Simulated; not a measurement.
# GdBi2IO4 (P4/mmm): melt, quench and glass, part 4 of 4

What does a liquid and a glass of the formula of GdBi2IO4 (P4/mmm) look like? Random packing, a short run at 3300 K, a quench and a relaxation.

DFT PBE, scalar-relativistic, plane waves, PAW. Earlier steps stand in the parts before.

**16. The glass on a finer mesh**

File input.yaml:

```yaml
crystal:
  lattice:
    - [7.1112548456, 0.0, 0.0]
    - [0.0, 7.1112548456, 0.0]
    - [0.0, 0.0, 7.1112548456]
  atoms:
    - { symbol: Bi, position: [0.0619788406, 0.5829817461, 0.7560107424] }
    - { symbol: Bi, position: [0.7738693097, 0.8040093857, 0.3263080396] }
    - { symbol: Bi, position: [0.8852953063, 0.0744355934, 0.8322881886] }
    - { symbol: Bi, position: [0.34344772, 0.1217451675, 0.7731238691] }
    - { symbol: Gd, position: [0.2440833702, 0.8321190826, 0.1342061288], spin: 7.37 }
    - { symbol: Gd, position: [0.5978699857, 0.6053417951, 0.8667141652], spin: 7.47 }
    - { symbol: I, position: [0.0749753174, 0.468199576, 0.30420708] }
    - { symbol: I, position: [0.498167253, 0.1596210784, 0.3256321794] }
    - { symbol: O, position: [0.092120428, 1.0758681375, 0.610532069] }
    - { symbol: O, position: [0.3401374344, 0.4242521751, 0.8120231835] }
    - { symbol: O, position: [0.1386589316, 0.1032206051, 0.0112489175] }
    - { symbol: O, position: [0.7528882824, 0.7435626612, 0.6211684221] }
    - { symbol: O, position: [0.8373629908, 0.387975272, 0.8432957685] }
    - { symbol: O, position: [0.9130587571, 0.7678941074, -0.0320481404] }
    - { symbol: O, position: [0.331505652, 0.7894123757, 0.8501126744] }
    - { symbol: O, position: [0.5384719103, 0.7056371762, 0.1694970024] }
basis:
  ecutwfc: 420
kpoints:
  mp_grid: { grid: [2, 2, 2] }
hamiltonian:
  xc: pbe
scf:
  occupations: { method: gaussian, width: 0.05 }
  lower_state_search: "off"
  n_extra_bands: 112
output:
  forces: true
  stress: true
  eigenvalues: true
  populations: true
  hubbard: { sites: [{ species: Gd, l: f }] }
  dos: { projected: true, de: 0.05 }
  bader: true
  write_density: true
  write_potential: true
  elf: true
  volumetric_format: npy
magnetization:
  spin_polarized: true
checkpoint:
  read: start.run
  write: ck
  compress: false
  write_wavefunctions: false
  write_every: 100000
```

The run starts from a saved state of the same cell, the folder start.run.

On the command line:

```
> dft run input.yaml --threads 8 --pin off --max-ram 14336MiB --backend cpu --events-out ev --progress --plain --runs-dir out
```

What it wrote:

```text
Warning: checkpoint.read: spin seed differs: saved 828216025a7b…, current cb9e8ca846be…; the loaded state replaces the seed-built initial guess (but the starting_ns of a DFT+U solve that opens without the state's occupation matrices), so the run may converge into the producing seed's basin, or, where the symmetry group that follows from this deck's starting moments and starting_ns does not hold the saved magnetisation, lose that magnetisation at its first build. Where atoms have moved since the state was saved, this difference can also decide whether moments are moved with them. A self-consistent run of this deck without the state starts from its starting moments and, under a DFT+U term, its starting_ns
Warning: RAYON_NUM_THREADS=8 ignored (pool sized by the plan → 8); use --threads N
Gd: projections on atomic orbitals take those of the free atom [Kr 4d10] 4f7 5s2 5p6 5d1 6s2, of charge +0.00 (hamiltonian.pseudopotentials.projection_atoms); the dataset's partial waves leave at most 2.5e-4 of an orbital's norm unspanned inside its sphere
scf.n_extra_bands = 112 over 89 filled bands (N_el = 178.0): the run solves 201 bands
[... 11 set-up lines as earlier in the session ...]
Crystal: 16 atoms, lattice volume = 359.616 Å³
Basis set: ecut = 420 eV, 7075 PW (Γ), exchange–correlation on 96×96×96 points (8 copies of the dense FFT grid, shifted against one another)
Bands: 201, of which v1, the nominal top of the filled ones, is band 89 counted from 1 (88 counted from 0)
[... 2 set-up lines as earlier in the session ...]
Magnetic group: BNS 1.1 (UNI 1), of the structure as read, at distance tolerance 7.1e-5 Å
k-points: 8
[... 9 set-up lines as earlier in the session ...]
Initial density: read from a saved state, or passed on in memory by an earlier SCF of this step, an earlier step, the calling program or the single point that the run made first
Stability of the state it starts from, as read at its close in the collinear treatment: not read negative (Ritz values of 1 − χ₀K, real part plus size of imaginary part, from 1.0 to 1.7, by its mixing steps under no symmetry); its run was given moments
Starting moments: Σ|m| = 14.84 μB on 2 of 16 sites; this step starts from the density that it was given
[... 2 set-up lines as earlier in the session ...]
iter 1 solved again at ethr=1.10e-4 eV; its pass at ethr=3.10e-3 eV (dr2=1.96e-1 eV) is discarded
SCF iter   1: F=—  HF=-87821.618064 eV  |F-HF|=—  |Δ(HF+E_count)|=         —  Δρ=3.31e-3 (↑3.31e-3 ↓3.18e-3)  dr2=1.92e-1  dr2_m=2.77e-4  M=14.000 μB ∫|m|=14.064 μB  β_m=0.30  ethr=1.10e-4  ⟨swp⟩=10.2  Hψ=23941  notcnv=0  defer=4
preconditioner: auto → Resta (q_TF=auto, 2.427 Å⁻¹)  ε∞=2.0  [insulator: Δε(μ)=1.611 eV  Ē_g=23.724 eV  σ=0.050 eV  W_gap=1.00  n_scr=80 (ndim 8)  ℏωp=24.3 eV  f_vac=0.135  D(μ)=0.00/eV (n_scr^D=0)  ε∞_Penn≈2.0]
spin=Collinear: Resta preconditioning applied to the charge; magnetization (m = ρ↑ − ρ↓) channel mixes plain (no charge-response kernel on spin).
SCF iter   2: F=—  HF=-87821.577329 eV  |F-HF|=—  |Δ(HF+E_count)|=   4.07e-2  Δρ=1.99e-3 (↑1.99e-3 ↓1.96e-3)  dr2=5.72e-2  dr2_m=1.76e-4  M=14.000 μB ∫|m|=14.063 μB  β_m=0.45  ethr=1.08e-4  ⟨swp⟩=1.4  Hψ=3901  notcnv=0  defer=782
SCF iter   3: F=—  HF=-87821.563486 eV  |F-HF|=—  |Δ(HF+E_count)|=   1.38e-2  Δρ=9.90e-4 (↑9.90e-4 ↓9.15e-4)  dr2=1.32e-2  dr2_m=5.38e-5  M=14.000 μB ∫|m|=14.063 μB  β_m=0.42  ethr=3.22e-5  ⟨swp⟩=1.9  Hψ=2757  notcnv=0  defer=940
SCF iter   4: F=—  HF=-87821.561727 eV  |F-HF|=—  |Δ(HF+E_count)|=   1.76e-3  Δρ=3.70e-4 (↑3.49e-4 ↓3.70e-4)  dr2=1.35e-3  dr2_m=2.11e-5  M=14.000 μB ∫|m|=14.063 μB  β_m=0.54  ethr=7.41e-6  ⟨swp⟩=2.0  Hψ=2229  notcnv=0  defer=940
SCF iter   5: F=—  HF=-87821.562039 eV  |F-HF|=—  |Δ(HF+E_count)|=   3.11e-4  Δρ=2.02e-4 (↑2.02e-4 ↓1.96e-4)  dr2=5.84e-4  dr2_m=2.15e-6  M=14.000 μB ∫|m|=14.063 μB  β_m=0.48  ethr=7.60e-7  ⟨swp⟩=2.1  Hψ=3035  notcnv=0  defer=940
SCF iter   6: F=—  HF=-87821.562023 eV  |F-HF|=—  |Δ(HF+E_count)|=   1.53e-5  Δρ=6.65e-5 (↑6.41e-5 ↓6.65e-5)  dr2=5.33e-5  dr2_m=5.21e-7  M=14.000 μB ∫|m|=14.063 μB  β_m=0.54  ethr=3.28e-7  ⟨swp⟩=2.0  Hψ=2428  notcnv=0  defer=940
SCF iter   7: F=—  HF=-87821.562463 eV  |F-HF|=—  |Δ(HF+E_count)|=   4.39e-4  Δρ=2.86e-5 (↑2.86e-5 ↓2.83e-5)  dr2=1.02e-5  dr2_m=9.85e-8  M=14.000 μB ∫|m|=14.063 μB  β_m=0.54  ethr=2.99e-8  ⟨swp⟩=2.1  Hψ=2845  notcnv=0  defer=1171
SCF iter   8: F=—  HF=-87821.562468 eV  |F-HF|=—  |Δ(HF+E_count)|=   4.82e-6  Δρ=1.29e-5 (↑1.29e-5 ↓1.25e-5)  dr2=2.13e-6  dr2_m=2.78e-8  M=14.000 μB ∫|m|=14.063 μB  β_m=0.54  ethr=5.74e-9  ⟨swp⟩=2.0  Hψ=2473  notcnv=0  defer=1216
SCF iter   9: F=—  HF=-87821.562469 eV  |F-HF|=—  |Δ(HF+E_count)|=   9.97e-7  Δρ=5.64e-6 (↑5.22e-6 ↓5.64e-6)  dr2=4.02e-7  dr2_m=6.45e-9  M=14.000 μB ∫|m|=14.063 μB  β_m=0.53  ethr=1.20e-9  ⟨swp⟩=2.0  Hψ=2478  notcnv=0  defer=1255
iter 10 met the thresholds in force, and the SCF goes on: an eigenvalue changes by 0.15 meV, over its tolerance of 0.07 meV (output.eigenvalues, Limitations)
SCF iter  10: F=-87821.562469 eV  HF=-87821.562469 eV  |F-HF|=4.31e-8  |Δ(HF+E_count)|=   1.85e-7  Δρ=2.83e-6 (↑2.83e-6 ↓2.57e-6)  dr2=9.41e-8  dr2_m=1.77e-9  M=14.000 μB ∫|m|=14.063 μB  β_m=0.55  ethr=5.62e-11  ⟨swp⟩=18.6  Hψ=29196  notcnv=0
iter 11 met the thresholds in force, and the SCF goes on: an eigenvalue changes by 0.09 meV, over its tolerance of 0.07 meV (output.eigenvalues, Limitations)
SCF iter  11: F=-87821.562469 eV  HF=-87821.562469 eV  |F-HF|=8.19e-9  |Δ(HF+E_count)|=   7.64e-8  Δρ=1.16e-6 (↑1.13e-6 ↓1.16e-6)  dr2=1.88e-8  dr2_m=3.70e-10  M=14.000 μB ∫|m|=14.063 μB  β_m=1.00  ethr=5.29e-11  ⟨swp⟩=7.1  Hψ=12549  notcnv=0
Mixer restart at iter 11: flushing history
SCF iter  12: F=-87821.562469 eV  HF=-87821.562469 eV  |F-HF|=1.44e-7  |Δ(HF+E_count)|=   5.21e-8  Δρ=2.98e-6 (↑2.71e-6 ↓2.98e-6)  dr2=1.38e-7  dr2_m=2.15e-10  M=14.000 μB ∫|m|=14.063 μB  β_m=1.00  ethr=1.06e-11  ⟨swp⟩=2.9  Hψ=2946  notcnv=0  κ⁻¹=1.0e0(r=1)
SCF iter  13: F=-87821.562469 eV  HF=-87821.562469 eV  |F-HF|=5.73e-9  |Δ(HF+E_count)|=   3.02e-8  Δρ=6.13e-7 (↑6.13e-7 ↓5.66e-7)  dr2=6.20e-9  dr2_m=3.97e-11  M=14.000 μB ∫|m|=14.063 μB  ethr=1.06e-11  ⟨swp⟩=7.9  Hψ=15715  notcnv=0
SCF 1 converged in 13 iterations: F = -87821.562469 eV  dr2 = 6.20e-9
SCF converged after 13 iterations
an eigenvalue changed by more than its tolerance at an iteration that met the thresholds in force, so the SCF went on 2 times, its first undamped step at iteration 11: the last check found none over its tolerance
Magnetization: 14.0000 μB (96.0000 up, 82.0000 down)
Absolute magnetization: 14.0651 μB (∫|ρ↑−ρ↓|, with the PAW one-centre terms)
Spin contamination: 0.0166 ħ² per cell (⟨S²⟩ above its minimum at these occupations)
Per-site moments (μB) at R_I (Å): [(0.0004449705078144318, 0.9093445251382576), (0.001041064265702741, 0.8784456911590024), (0.0007168024347863784, 0.8895217960708967), (0.0006826289280322103, 0.8883202285723123), (6.705268028926246, 0.8808759190011858), (6.780399473474367, 0.9378172376584514), (-0.005150043119378669, 1.2784183572854437), (-0.002223581699703279, 1.319934623865076), (0.001866814874574359, 0.8883202285723123), (0.0013675301754392222, 0.8947309346090578), (0.0067533092822399604, 0.9138289996033526), (6.762073963804598e-5, 0.8850714706514384), (0.003025638594316692, 0.9093445251382576), (0.004632907399258275, 0.9335786892869573), (0.0058063753998059, 0.8808759190011858), (0.002521255969340317, 0.8784456911590024)]
Free energy (F): -87821.562469 eV
Harris-Foulkes:  -87821.562469 eV  (|F-HF|=5.73e-9)
Internal energy: -87821.562469 eV  (E = F + TS)
E sigma→0 (E₀):  -87821.562469 eV
Fermi energy:    8.162432 eV
--- Per-component energies (eV) ---
  E_band       = -1435.939671
  E_kinetic    = 3784.688478
  E_local      = -19861.161516  (includes V_loc(G=0)·N_el)
  E_nonlocal   = 3038.170089
  E_hartree    = 8085.760274
  E_xc         = -1920.968243
  E_vxc        = -2095.881933  (∫ρ·V_xc dr)
  E_paw        = -66449.091589  (= ΣΔE_a)
  E_vpaw       = -2473.291231  (= ΣTr[D̂ρ^β])
  E_aug_tail   = 0.017224  (compensation charges beyond the density's cutoff)
  E_ewald      = -14498.977185
  E_smearing   = -0.000000  (= −TS)
  E_closure    = -0.000000  (closes the sum)
  Σ components = -87821.562469   (vs F -87821.562469, Δ=0.00e0)
--- Forces (eV/Å), atoms counted from 1 ---
  atom   1  Bi    -0.15613005     0.19110758    -0.37293794
  atom   2  Bi    -0.12325921     0.12239924     0.13691619
  atom   3  Bi     0.03908473    -0.07921702    -0.17025272
  atom   4  Bi     0.02288253     0.00511956    -0.49743733
  atom   5  Gd    -0.03979367     0.11545104     0.02134106
  atom   6  Gd     0.16560285     0.04209005    -0.03829615
  atom   7  I     -0.31799764     0.01698269     0.01466668
  atom   8  I      0.38844983     0.05625285    -0.08347345
  atom   9  O     -0.11169133     0.04532316     0.55816418
  atom  10  O     -0.10257382    -0.40286220     0.00842356
  atom  11  O     -0.13639181    -0.04360821    -0.36575881
  atom  12  O     -0.44240890     0.01562899    -0.50574979
  atom  13  O      0.12211745    -0.18873979    -0.06050930
  atom  14  O      0.69303394     0.02839987     0.60014595
  atom  15  O     -0.07073497     0.28345833     0.40496709
  atom  16  O      0.06983327    -0.20781454     0.34975435
  max |Σ_I F_I| component: 3.64e-5 eV/Å
--- Stress (GPa, compression-positive) ---
       -1.279406      -0.319711      -0.636792
       -0.319711       3.629987      -0.680601
       -0.636792      -0.680601       0.848070
  P = ⅓ Tr σ = 1.0662 GPa (10.662 kbar)
--- Band table (eV; the first three rows and the last of 16) ---
  k-point 0 ↑: bands = ["-36.7727", "-36.7683", "-36.7508", "-36.7342", "-36.7309", "-36.7002", "-36.6917", "-36.6757", "-36.6416", "-36.6385", "-36.3517", "-35.7126", "-15.3863", "-15.3187", "-15.2975", "-15.2216", "-15.1997", "-15.1483", "-15.0295", "-14.9554", "-14.9253", "-14.9045", "-14.8784", "-14.8644", "-14.8500", "-14.8355", "-14.8241", "-14.8039", "-14.7963", "-14.7569", "-14.7509", "-14.7331", "-14.3131", "-14.0485", "-13.9259", "-13.4592", "-13.3819", "-13.3716", "-10.4578", "-9.6498", "-9.3101", "-9.0475", "-9.0008", "-8.9450", "-8.7878", "-8.7000", "-4.5850", "-4.2837", "-2.5386", "-2.2954", "-2.1485", "-1.2013", "2.9731", "3.1707", "3.3092", "3.3745", "3.4897", "3.7280", "3.8333", "3.9291", "4.0145", "4.0481", "4.1191", "4.1519", "4.1984", "4.2347", "4.2494", "4.3460", "4.4100", "4.6038", "4.6864", "4.7001", "4.7177", "4.7868", "4.8064", "4.8304", "4.9277", "5.0050", "5.1137", "5.2013", "5.2983", "5.3511", "5.4694", "5.5656", "5.6698", "5.6990", "5.8061", "6.0009", "6.0593", "6.1534", "6.2207", "6.2665", "6.3526", "6.4609", "6.7342", "7.0643", "9.7404", "10.1321", "10.4579", "10.7576", "10.8013", "11.3709", "11.4737", "11.5796", "11.9325", "12.2483", "12.4316", "12.5205", "12.6836", "12.8744", "12.9175", "13.0580", "13.4052", "13.4809", "13.6361", "14.0111", "14.4711", "14.9288", "14.9963", "15.3572", "15.5754", "15.7382", "16.0483", "16.0840", "16.3826", "16.4085", "16.4840", "16.6070", "16.7170", "17.1692", "17.3065", "17.6030", "18.0113", "18.2298", "18.6914", "18.9192", "18.9977", "19.0726", "19.4020", "19.7295", "19.9354", "20.1014", "20.2416", "20.4483", "20.8263", "20.9134", "21.0158", "21.3505", "21.4810", "21.6255", "21.7297", "21.9887", "22.0908", "22.1295", "22.3668", "22.5783", "22.8329", "23.1078", "23.2920", "23.4096", "23.4932", "23.6977", "23.8701", "23.9194", "24.1967", "24.3098", "24.6318", "24.7434", "24.9946", "25.0520", "25.2234", "25.2718", "25.4019", "25.6669", "25.9276", "26.0676", "26.3297", "26.3523", "26.5886", "26.6290", "26.8088", "26.9838", "27.0451", "27.0913", "27.4383", "27.5024", "27.7250", "27.8625", "28.0056", "28.1274", "28.1966", "28.2536", "28.4214", "28.6921", "28.7935", "28.8800", "28.9426", "29.1334", "29.1595", "29.2747", "29.4813"]
[... 3 lines left out ...]
--- Löwdin populations: 16 sites ---
  site symbol       q [e]    m [muB]
     0     Bi     13.6518     0.0024
     1     Bi     13.8337     0.0051
     2     Bi     13.6601     0.0042
     3     Bi     13.7047     0.0029
     4     Gd     17.1658     6.9627
     5     Gd     16.9654     6.9456
     6      I     17.1038    -0.0061
     7      I     17.2154    -0.0032
     8      O      6.8062     0.0021
     9      O      6.7713     0.0067
    10      O      6.7357     0.0140
    11      O      6.7731     0.0047
    12      O      6.7823     0.0091
    13      O      6.8067     0.0087
    14      O      6.6772     0.0196
    15      O      6.7027     0.0124
  spilling = 0.003618 (of n_electrons = 178.000000)
--- Bader charges: 16 sites ---
  site symbol  charge [e]  shift [e]    m [muB]
     0     Bi      1.7413     0.0007     0.0028
     1     Bi      1.5247     0.0010     0.0069
     2     Bi      1.7135     0.0002     0.0047
     3     Bi      1.6671     0.0004     0.0038
     4     Gd      1.9361     0.0003     6.9531
     5     Gd      2.1000     0.0011     6.9429
     6      I     -0.4692     0.0000     0.0005
     7      I     -0.5357     0.0000     0.0021
     8      O     -1.1227     0.0008     0.0027
     9      O     -1.2232     0.0003     0.0083
    10      O     -1.1754     0.0003     0.0128
    11      O     -1.2090     0.0002     0.0066
    12      O     -1.2253     0.0005     0.0096
    13      O     -1.2481     0.0006     0.0107
    14      O     -1.2470     0.0004     0.0180
    15      O     -1.2270     0.0002     0.0145
  estimated error of the sums over rays = 4.9e-4 e
--- Occupation matrices: 2 shells (Löwdin-built; ε = 2.00e-2, provisional) ---
  Gd4 f_4F: site group C1 (1)
  Gd4 f_4F up     Tr n = 6.9931  λ = 0.997 0.999 0.999 0.999 0.999 1.000 1.000  [7× z3 0.14 A(1.00)]
  Gd4 f_4F dn     Tr n = 0.1532  λ = 0.008 0.011 0.016 0.019 0.027 0.033 0.039  [7× z3 0.14 A(1.00)]
  Gd5 f_4F: site group C1 (1)
  Gd5 f_4F up     Tr n = 6.9940  λ = 0.998 0.999 0.999 0.999 0.999 1.000 1.000  [7× z3 0.14 A(1.00)]
  Gd5 f_4F dn     Tr n = 0.1370  λ = 0.006 0.008 0.014 0.018 0.019 0.027 0.045  [7× z3 0.14 A(1.00)]
  Tr n, λ and their labels are of the run-group-symmetrised matrices; stabiliser: 1 of 2 elements of G0×{1,Θ} (closed), max defect 8.3e-16 at τ = 4.2e-3
```

Wall time 42 s (8 threads of Arm Neoverse V1, shared host); peak memory 2.6 GiB.

This gives: volume 22.476 Å³/atom, pressure 1.07 GPa, mesh gap 1.64 eV, spin moments in the atoms' spheres Gd 6.71, 6.78 μB.

States per cell in windows of 1 eV (zero at the valence-band top), total and by projection:

```csv
from,to,up,down,O 2p,Gd 4f,Bi 6p,I 5p,Gd 5d
-7,-6,0.00,0.00,0.00,0.00,0.00,0.00,0.00
-6,-5,0.00,0.00,0.00,0.00,0.00,0.00,0.00
-5,-4,3.73,3.01,3.95,0.16,1.71,0.32,0.38
-4,-3,11.23,5.06,6.21,6.11,2.02,0.97,0.49
-3,-2,13.69,7.12,9.10,6.96,1.28,2.05,0.75
-2,-1,10.68,10.95,13.74,0.83,0.67,4.90,0.66
-1,0,4.66,3.86,4.97,0.18,0.36,2.12,0.13
0,1,0.01,0.00,0.01,0.00,0.00,0.00,0.00
1,2,0.03,0.92,0.04,0.66,0.17,0.01,0.02
2,3,2.79,15.11,0.92,12.29,3.00,0.41,0.54
3,4,3.50,3.79,1.19,0.62,3.40,0.39,0.76
4,5,4.02,3.19,1.02,0.04,2.72,0.21,1.99
```

Density in a lattice plane of the grid's cell (edges 7.11 and 7.11 Å, at 0.850 of the third edge), which holds Bi and Gd and O.

Ten even steps from ' ' (0.02 e/Å³) to '@' (12.39 e/Å³):
```
                                                
                                                
              ::--::                            
            ..==++==..                          
            ..--==--..                          
                ..        ..::::..              
  ....                  ..==####--..            
..::::..                ::**@@@@++..            
........                ..==****--..            
                ....      ......                
              ::==--..                ..::::    
              ::==--..              ..--++==..  
              ......                  ::==--..  
                                        ....    
                                                
                ....                            
              ::--::..                ..::----..
              ::--::..                ::==++++--
              ......                  ::==++++--
                                      ..::----..
```
Columns run along the first of these edges and rows up along the second, over one cell in 24 and 20 even steps from the bottom left corner. Atoms in the plane (fractional): Bi at (0.89, 0.07), Gd at (0.60, 0.61), O at (0.84, 0.39), O at (0.33, 0.79).

ELF in the same plane.

Ten even steps from '0' (0.02) to '9' (0.84):
```
210000122211100014544443
100003678753100000122222
310026998996200000012444
420037974797200000024676
421126987995135531015776
233213799962589985013553
344431234313997898201222
444542000004984598300113
444432245413898997112213
345423799972379972268742
223225997896123313898985
311126997897200017984797
310014799985200037986897
100001355532100014789975
100001122222210001233321
211112344455530001233443
321222333356651025554234
422222333356751146641112
421222344556641157641112
421111123444420146654334
```
Columns run along the first of these edges and rows up along the second, over one cell in 24 and 20 even steps from the bottom left corner. Atoms in the plane (fractional): Bi at (0.89, 0.07), Gd at (0.60, 0.61), O at (0.84, 0.39), O at (0.33, 0.79).

Both are smooth fields of the valence electrons: close to the nuclei they are not physical.

Spin density (up less down) in a lattice plane of the grid's cell (edges 7.11 and 7.11 Å, at 0.850 of the third edge), which holds Bi and Gd and O.

Values in e/Å³, 12 rows by 12 columns:
```
 0.00  0.00  0.00  0.00  0.00  0.00  0.00  0.00  0.00  0.00  0.00  0.00
 0.00  0.00  0.00  0.00  0.02  0.00  0.00  0.00  0.00  0.00  0.00  0.00
 0.00  0.00  0.00  0.00  0.01  0.00  0.01  0.05  0.03  0.00  0.00  0.00
 0.00  0.00  0.00  0.00  0.00  0.01  0.31  4.79  1.31  0.03  0.00  0.00
 0.00  0.00  0.00  0.00  0.00  0.01  0.80 11.62  3.40  0.04  0.00  0.00
 0.00  0.00  0.00  0.00  0.00  0.00  0.05  0.54  0.16  0.01  0.00  0.00
 0.00  0.00  0.00  0.00  0.01  0.00  0.00  0.01  0.01  0.00  0.00  0.00
 0.00  0.00  0.00  0.00  0.00  0.00  0.00  0.00  0.00  0.00  0.01  0.00
 0.00  0.00  0.00  0.00  0.00  0.00  0.00  0.00  0.00  0.00  0.00  0.00
 0.00  0.00  0.00  0.00  0.00  0.00  0.00  0.00  0.00  0.00  0.00  0.00
 0.00  0.00  0.00  0.00  0.00  0.00  0.00  0.00  0.00  0.00  0.00  0.00
 0.00  0.00  0.00  0.00  0.00  0.00  0.00  0.00  0.00  0.00  0.00  0.00
```
Columns run along the first of these edges and rows up along the second, over one cell in 12 and 12 even steps from the bottom left corner. Atoms in the plane (fractional): Bi at (0.89, 0.07), Gd at (0.60, 0.61), O at (0.84, 0.39), O at (0.33, 0.79).

Outside the cores ELF peaks at 0.87 beside O, off the lines to its neighbours, 0.6 Å from O; 0.85 in the shell around O, 0.6 Å from O; 0.80 beside I, off the lines to its neighbours, 1.4 Å from I.

**17. What came out**

The summary covers parts 1 to 4.

| quantity | value |
| --- | --- |
| liquid: length | 240 steps of 2 fs |
| liquid: temperature, first and last step | 3094 and 2596 K |
| liquid: temperature, second half | mean 3219 K, from 1431 to 4783 K |
| liquid: potential energy, second half | +288 meV/atom from this run's first step |
| quench: length | 240 steps of 2 fs |
| quench: temperature, first and last step | 3094 and 321 K |
| quench: temperature, second half | mean 1099 K, from 257 to 2360 K |
| quench: potential energy, second half | -228 meV/atom from this run's first step |
| glass over crystal | +297 meV/atom |
| volume of glass over crystal | 1.168 |
| gap on the mesh, glass and crystal | 1.64 eV, 1.30 eV |

Liquid: Against a set 3300 K the second half averages 3219 K with a spread of 779 K (in equilibrium 16 atoms would scatter by about 674 K, over a far longer run). Over the second half O atoms stand 1.0 Å (root mean square) from where they began, and the farthest move is 1.7 Å. No element travels much more than 1 Å, so the liquid hasn't yet diffused. Quench: Over the second half O atoms stand 0.9 Å (root mean square) from where they began, and the farthest move is 1.9 Å. The glass lies 297 meV/atom above the crystal at +16.8 % in volume. It was relaxed at the zone centre and read on a 2×2×2 mesh, where it is no exact minimum (largest force component 0.69 eV/Å), and it is one small sample. The runs last under a picosecond at the zone centre alone, so the structures keep a memory of the random packing. No Hubbard term acts on the 4f shell of Gd, so its valence, moment and levels hold for this functional alone. The electronic state reached may lie above the lowest one, which would shift these energies. Spin–orbit coupling is left out.
